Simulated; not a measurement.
Nudged elastic band run: SiH₂W₈C₈

The input (input.yaml):

```yaml
crystal:
  lattice:
    - [5.71902, 0.0, 0.0]
    - [-2.85951, 4.952817, 0.0]
    - [0.0, 0.0, 15.20951]
  atoms:
    - { symbol: W, position: [0.0, 0.0, 0.0657483] }
    - { symbol: C, position: [0.3320562, 0.16529099, 0.15264837] }
    - { symbol: W, position: [0.00052034, -0.00051827, 0.25475318] }
    - { symbol: C, position: [0.33526514, 0.17425413, 0.33501345] }
    - { symbol: W, position: [0.0, 0.5, 0.0657483] }
    - { symbol: C, position: [0.33255001, 0.6674585, 0.15168432] }
    - { symbol: W, position: [-0.00131581, 0.50022395, 0.2532891] }
    - { symbol: C, position: [0.33419514, 0.6658229, 0.32669033] }
    - { symbol: W, position: [0.5, 0.0, 0.0657483] }
    - { symbol: C, position: [0.83370015, 0.16629214, 0.1531127] }
    - { symbol: W, position: [0.49978694, 0.00132574, 0.25328643] }
    - { symbol: C, position: [0.8326877, 0.16737741, 0.32912039] }
    - { symbol: W, position: [0.5, 0.5, 0.0657483] }
    - { symbol: C, position: [0.83470757, 0.66794709, 0.15264075] }
    - { symbol: W, position: [0.49891201, 0.50110297, 0.24991129] }
    - { symbol: C, position: [0.82576213, 0.66475608, 0.33501067] }
    - { symbol: Si, position: [0.56869248, 0.43134393, 0.41753281] }
    - { symbol: H, position: [0.44368727, 0.55627871, 0.47339167] }
    - { symbol: H, position: [0.70008244, 0.30005845, 0.46798081] }
basis:
  ecutwfc: 420.0
kpoints:
  mp_grid: { grid: [3, 3, 1] }
hamiltonian:
  xc: pbesol
  pseudopotentials: { kind: paw, paw: { folder: soft_1 } }
scf:
  occupations: { method: fermi_dirac, width: 0.1 }
  lower_state_search: "off"
neb:
  images: 5
  f_tol: 0.05
  initial_path: idpp
  max_iterations: 33
  optimiser: fire
  constraints: [{ sites: [0, 4, 8, 12] }]
  final_atoms:
    - { symbol: W, position: [0.0, 0.0, 0.06574834] }
    - { symbol: C, position: [0.33091925, 0.16545969, 0.15266439] }
    - { symbol: W, position: [-9.13e-06, 2.279e-05, 0.25455051] }
    - { symbol: C, position: [0.33575946, 0.16789822, 0.33493207] }
    - { symbol: W, position: [-2.0e-08, 0.49999996, 0.06574834] }
    - { symbol: C, position: [0.33333676, 0.66668179, 0.15243102] }
    - { symbol: W, position: [0.00226388, 0.50114843, 0.25120904] }
    - { symbol: C, position: [0.33332876, 0.666683, 0.33339093] }
    - { symbol: W, position: [0.5, 0.0, 0.06574834] }
    - { symbol: C, position: [0.83454527, 0.16544838, 0.15265514] }
    - { symbol: W, position: [0.49885023, -0.00225041, 0.25120931] }
    - { symbol: C, position: [0.83211719, 0.16789761, 0.33492322] }
    - { symbol: W, position: [0.49999998, 0.49999996, 0.06574834] }
    - { symbol: C, position: [0.83453347, 0.66906904, 0.15265768] }
    - { symbol: W, position: [0.49885666, 0.50114605, 0.2512068] }
    - { symbol: C, position: [0.83213237, 0.66428156, 0.33491492] }
    - { symbol: Si, position: [0.66669333, 0.33337963, 0.39094501] }
    - { symbol: H, position: [1.33333423, 0.66678754, 0.40542522] }
    - { symbol: H, position: [0.66670172, 0.33320694, 0.48917391] }
  order_check: true
```

Run as:

```bash
$ dft run input.yaml --threads 2 --pin off --max-ram 5120MiB --backend cpu --events-out ev --progress --plain --runs-dir out
```

Output, in part (warnings, iteration lines):

```
NEB end point (image 0): max|allowed force component| = 6.409e-3 eV/Å (the criterion of neb.relax_end_points is 1.000e-2)
NEB end point (image 6): max|allowed force component| = 9.050e-3 eV/Å (the criterion of neb.relax_end_points is 1.000e-2)
NEB iter   1: max|band force component| = 2.796e0 eV/Å  barrier→ = 3.0250 eV  barrier← = 5.4951 eV  Δτ_max = 0.0461 Å  (85 SCF iters)
NEB iter   2: max|band force component| = 1.836e0 eV/Å  barrier→ = 2.8846 eV  barrier← = 5.3546 eV  Δτ_max = 0.0777 Å  (42 SCF iters)
NEB iter   3: max|band force component| = 1.759e0 eV/Å  barrier→ = 2.6828 eV  barrier← = 5.1529 eV  Δτ_max = 0.0926 Å  (44 SCF iters)
NEB iter   4: max|band force component| = 2.107e0 eV/Å  barrier→ = 2.4396 eV  barrier← = 4.9096 eV  Δτ_max = 0.0353 Å  (44 SCF iters)
NEB iter   5: max|band force component| = 1.373e0 eV/Å  barrier→ = 2.3444 eV  barrier← = 4.8144 eV  Δτ_max = 0.0479 Å  (39 SCF iters)
NEB iter   6: max|band force component| = 1.435e0 eV/Å  barrier→ = 2.1885 eV  barrier← = 4.6585 eV  Δτ_max = 0.0234 Å  (40 SCF iters)
NEB iter   7: max|band force component| = 1.360e0 eV/Å  barrier→ = 2.1130 eV  barrier← = 4.5831 eV  Δτ_max = 0.0461 Å  (38 SCF iters)
NEB iter   8: max|band force component| = 1.190e0 eV/Å  barrier→ = 1.9762 eV  barrier← = 4.4463 eV  Δτ_max = 0.0199 Å  (41 SCF iters)
NEB iter   9: max|band force component| = 1.124e0 eV/Å  barrier→ = 1.9136 eV  barrier← = 4.3837 eV  Δτ_max = 0.0386 Å  (35 SCF iters)
NEB iter  10: max|band force component| = 1.171e0 eV/Å  barrier→ = 1.7995 eV  barrier← = 4.2696 eV  Δτ_max = 0.0583 Å  (37 SCF iters)
NEB iter  11: max|band force component| = 1.275e0 eV/Å  barrier→ = 1.6563 eV  barrier← = 4.1264 eV  Δτ_max = 0.0798 Å  (38 SCF iters)
NEB iter  12: max|band force component| = 1.406e0 eV/Å  barrier→ = 1.5844 eV  barrier← = 4.0545 eV  Δτ_max = 0.1036 Å  (39 SCF iters)
NEB iter  13: max|band force component| = 1.556e0 eV/Å  barrier→ = 1.4953 eV  barrier← = 3.9654 eV  Δτ_max = 0.1282 Å  (40 SCF iters)
NEB iter  14: max|band force component| = 1.683e0 eV/Å  barrier→ = 1.3817 eV  barrier← = 3.8517 eV  Δτ_max = 0.1708 Å  (39 SCF iters)
NEB iter  15: max|band force component| = 1.693e0 eV/Å  barrier→ = 1.2143 eV  barrier← = 3.6844 eV  Δτ_max = 0.2000 Å  (39 SCF iters)
NEB iter  16: max|band force component| = 1.616e0 eV/Å  barrier→ = 0.9771 eV  barrier← = 3.4472 eV  Δτ_max = 0.0428 Å  (40 SCF iters)
NEB iter  17: max|band force component| = 1.906e0 eV/Å  barrier→ = 0.9018 eV  barrier← = 3.3718 eV  Δτ_max = 0.0925 Å  (37 SCF iters)
NEB iter  18: max|band force component| = 2.302e0 eV/Å  barrier→ = 0.8867 eV  barrier← = 3.3567 eV  Δτ_max = 0.1524 Å  (40 SCF iters)
NEB iter  19: max|band force component| = 2.478e0 eV/Å  barrier→ = 0.8649 eV  barrier← = 3.3350 eV  Δτ_max = 0.0566 Å  (41 SCF iters)
NEB iter  20: max|band force component| = 2.698e0 eV/Å  barrier→ = 0.8572 eV  barrier← = 3.3273 eV  Δτ_max = 0.1195 Å  (35 SCF iters)
NEB iter  21: max|band force component| = 2.728e0 eV/Å  barrier→ = 0.8424 eV  barrier← = 3.3125 eV  Δτ_max = 0.1850 Å  (39 SCF iters)
NEB iter  22: max|band force component| = 2.067e0 eV/Å  barrier→ = 0.8189 eV  barrier← = 3.2890 eV  Δτ_max = 0.0442 Å  (40 SCF iters)
NEB iter  23: max|band force component| = 7.666e-1 eV/Å  barrier→ = 0.8102 eV  barrier← = 3.2803 eV  Δτ_max = 0.0575 Å  (35 SCF iters)
NEB iter  24: max|band force component| = 1.311e0 eV/Å  barrier→ = 0.7930 eV  barrier← = 3.2631 eV  Δτ_max = 0.0335 Å  (38 SCF iters)
NEB iter  25: max|band force component| = 6.975e-1 eV/Å  barrier→ = 0.7851 eV  barrier← = 3.2551 eV  Δτ_max = 0.0554 Å  (35 SCF iters)
NEB iter  26: max|band force component| = 1.217e0 eV/Å  barrier→ = 0.7695 eV  barrier← = 3.2396 eV  Δτ_max = 0.0322 Å  (37 SCF iters)
NEB iter  27: max|band force component| = 5.775e-1 eV/Å  barrier→ = 0.7626 eV  barrier← = 3.2327 eV  Δτ_max = 0.0386 Å  (35 SCF iters)
NEB iter  28: max|band force component| = 1.009e0 eV/Å  barrier→ = 0.7490 eV  barrier← = 3.2190 eV  Δτ_max = 0.0256 Å  (35 SCF iters)
NEB iter  29: max|band force component| = 4.344e-1 eV/Å  barrier→ = 0.7430 eV  barrier← = 3.2131 eV  CI = image 2  Δτ_max = 0.0395 Å  (35 SCF iters)
NEB iter  30: max|band force component| = 1.020e0 eV/Å  barrier→ = 0.7342 eV  barrier← = 3.2043 eV  CI = image 2  Δτ_max = 0.0270 Å  (36 SCF iters)
NEB iter  31: max|band force component| = 4.463e-1 eV/Å  barrier→ = 0.7318 eV  barrier← = 3.2019 eV  CI = image 2  Δτ_max = 0.0277 Å  (33 SCF iters)
NEB iter  32: max|band force component| = 8.439e-1 eV/Å  barrier→ = 0.7275 eV  barrier← = 3.1976 eV  CI = image 2  Δτ_max = 0.0051 Å  (35 SCF iters)
NEB iter  33: max|band force component| = 6.952e-1 eV/Å  barrier→ = 0.7271 eV  barrier← = 3.1972 eV  CI = image 2  Δτ_max = 0.0095 Å  (26 SCF iters)
Error: NEB band did not converge after 33 iterations: max|band force component| = 6.95e-1 eV/Å (threshold 5.0e-2); raise `neb.max_iterations` in a new run, which can start from the last band evaluated (`neb.initial_path`, with `crystal.atoms` and `neb.final_atoms` set to its first and last images), …
```

It did not converge within its limit. The band didn't meet its force threshold, so its energies are provisional: the largest band force was still 0.70 eV/Å, and over the last iterations the top stayed at 0.73 eV. Limits of this set-up: coarse k mesh, thin slab, slab without dipole correction, no dispersion correction for a molecule that may bind weakly, PAW files made for another functional.

Final band (atoms are numbered from 1 in the order of the input):

```
image  path coordinate (Å)  energy (eV)  Si17–H18 (Å)  W7–Si17 (Å)  C8–H18 (Å)
    0                 0.00         0.00          1.50         3.39        2.48
    1                 1.06         0.29          1.50         3.19        3.01
    2                 2.12         0.73          1.57         2.91        3.33
    3                 3.26        -1.59          2.08         2.79        3.11
    4                 4.40        -1.50          2.23         2.86        2.34
    5                 5.50        -1.59          2.64         2.77        1.18
    6                 6.57        -2.47          3.31         2.70        1.10
```

Time of the run: 36 min on 2 threads of Arm Neoverse V1 (shared host), peak memory 1.6 GiB.
